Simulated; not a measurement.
Debugging an SCF with some post-processing of HfMoC₂, space group P4/mmm (unnamed code through its Python package).

Input file `hfmoc2.vasp`:
```text
HfMoC2
1.0
   3.19142300    0.00000000    0.00000000
   0.00000000    3.19142300    0.00000000
   0.00000000    0.00000000    4.48516400
Hf Mo C
1 1 2
Direct
   0.00000000    0.00000000    0.00000000
   0.59571150    0.59571150    0.24258200
   0.00000000    0.00000000    0.24258200
   0.59571150    0.59571150    0.00000000
```

`hfmoc2_report.py`:
```python
from collections import Counter
import json

import dft
from ase.io import read
import numpy as np

config = {
    "xc": "r2scan",
    "kmesh": (7, 7, 5),
    "occupations": "fermi_dirac",
    "smearing_width": 0.1,
    "max_scf": 95,
}


def main() -> None:
    atoms = read("hfmoc2.vasp", format="vasp")
    structure = dft.Crystal.from_ase(atoms)

    base = (
        structure.calculation()
        .functional(config["xc"])
        .basis(23 * dft.Ha)
        .kpoints(*config["kmesh"])
        .occupations(config["occupations"], width=config["smearing_width"])
        .scf(max_iterations=config["max_scf"])
        .compute(density_of_states={"energy_step": 0.1, "projected": True}, stress=True, band_table=True)
        .xc_energy_on_converged_density(["rpbe", "blyp", "pbe"])
    )
    res = base.run(events_out="events.ndjson")
    report = res.report
    with open("events.ndjson") as stream:
        kinds = Counter(json.loads(line)["event"] for line in stream)
    print("events:", {kind: kinds[kind] for kind in ("scf_iter", "scf_done", "notice", "finished")})

    print(f"free energy      {report['free_energy_ev']:.5f} eV")
    print(f"per atom         {report['free_energy_ev'] / len(res.lattice.sites):.5f} eV")
    print(f"SCF iterations   {report['n_iterations']}  (converged: {report['converged']})")

    dos = res.density_of_states()
    energy = np.asarray(dos.energies_ev) - dos.fermi_ev
    window = (energy > -12) & (energy < 4)
    for index, site in enumerate(res.projected_density_of_states().sites):
        for shell in site.shells:
            if shell.l == 2:
                g = sum(np.sum(part.g_bin_mean_per_ev, axis=0) for part in shell.curves)[window]
                if g.sum() > 1e-6:
                    centre = (g * energy[window]).sum() / g.sum()
                    width = np.sqrt((g * (energy[window] - centre) ** 2).sum() / g.sum())
                    print(f"site {index} {site.species} {shell.label}: centre {centre:.3f} eV, rms width {width:.3f} eV")

    principal = np.linalg.eigvalsh(np.array(report["stress_gpa"]))
    mises = np.sqrt(0.5 * sum((principal[i] - principal[i - 1]) ** 2 for i in range(3)))
    print("principal stresses (GPa, compression positive):", np.round(principal, 3))
    print(f"mean {principal.mean():.3f} GPa, von Mises {mises:.3f} GPa, PV = {principal.mean() * report['setup']['cell_volume_ang3'] / 160.21766:.4f} eV")

    eps, occ = np.array(report["eigenvalues_ev"]), np.array(report["occupations"])
    wk = np.tile(report["kweights"], len(eps) // len(report["kweights"]))
    print(f"sum of w f eps = {wk @ (eps * occ).sum(axis=1):.4f} eV, reported band energy {report['components']['e_band']:.4f} eV")

    print("other functionals on this density (not self-consistent, eV)")
    for entry in report.get("xc_energy_on_converged_density", []):
        print(entry["functional"], {k: round(v, 3) for k, v in entry.items() if isinstance(v, float)})


if __name__ == "__main__":
    main()
```

```console
$ python hfmoc2_report.py
events: {'scf_iter': 12, 'scf_done': 1, 'notice': 2, 'finished': 1}
free energy      -21133.37849 eV
per atom         -5283.34462 eV
SCF iterations   12  (converged: True)
site 0 Hf 5D: centre -2.938 eV, rms width 4.564 eV
site 1 Mo 4D: centre -4.234 eV, rms width 4.757 eV
principal stresses (GPa, compression positive): [  70.437  190.359 1145.475]
mean 468.757 GPa, von Mises 1020.376 GPa, PV = 133.6548 eV
sum of w f eps = -72.8699 eV, reported band energy -72.8699 eV
other functionals on this density (not self-consistent, eV)
rpbe {'e_xc_with_core_ev': -12153.864}
blyp {'e_xc_with_core_ev': -12170.571}
pbe {'e_xc_with_core_ev': -12132.491}
```

No error stopped it. What is wrong with the input all the same?

The fault: Cartesian positions are read as fractions. The change:

```diff
--- hfmoc2.vasp
+++ hfmoc2.vasp
@@ -10,3 +10,3 @@
-   0.59571150    0.59571150    0.24258200
-   0.00000000    0.00000000    0.24258200
-   0.59571150    0.59571150    0.00000000
+   0.50000000    0.50000000    0.50000000
+   0.00000000    0.00000000    0.50000000
+   0.50000000    0.50000000    0.00000000
```

With that change:

Running `python hfmoc2_report.py` prints:
```text
events: {'scf_iter': 8, 'scf_done': 1, 'notice': 3, 'finished': 1}
free energy      -21205.77087 eV
per atom         -5301.44272 eV
SCF iterations   8  (converged: True)
site 0 Hf 5D: centre -1.890 eV, rms width 4.171 eV
site 1 Mo 4D: centre -1.523 eV, rms width 3.320 eV
principal stresses (GPa, compression positive): [-3.371 -2.677 -2.677]
mean -2.909 GPa, von Mises 0.694 GPa, PV = -0.8294 eV
sum of w f eps = 51.8657 eV, reported band energy 51.8657 eV
other functionals on this density (not self-consistent, eV)
rpbe {'e_xc_with_core_ev': -12103.58}
blyp {'e_xc_with_core_ev': -12119.791}
pbe {'e_xc_with_core_ev': -12081.68}
```

Notes:
- Absolute energies stand on the zero of these potentials, so only differences at equal settings mean something.
- The run is spin-unpolarised.
- BLYP can be off by several per cent in the lattices of metals, and by several GPa in the pressure at a fixed cell.
- For a metal this k-point mesh is coarse: on a finer one energies can move by several to tens of meV an atom and pressures by half a GPa or more, differences at one mesh by less.
- Projections exist only for the shells that the potentials hold, some of them semicore, and samples at single energies can miss narrow peaks.
- The structure comes from a database of computed cells and needn't be a stable or known phase.
- Gaps and levels are Kohn-Sham values on a finite set of k-points, without spin-orbit coupling.
- The computed bands are complete only to about 8.0 eV above the Fermi level; beyond that the density of states is undercounted.
- A band centre counts only the states inside the window taken.
- Hardware and time: 15 s on 1 thread of Arm Neoverse V1 (shared host), peak memory 0.63 GiB.
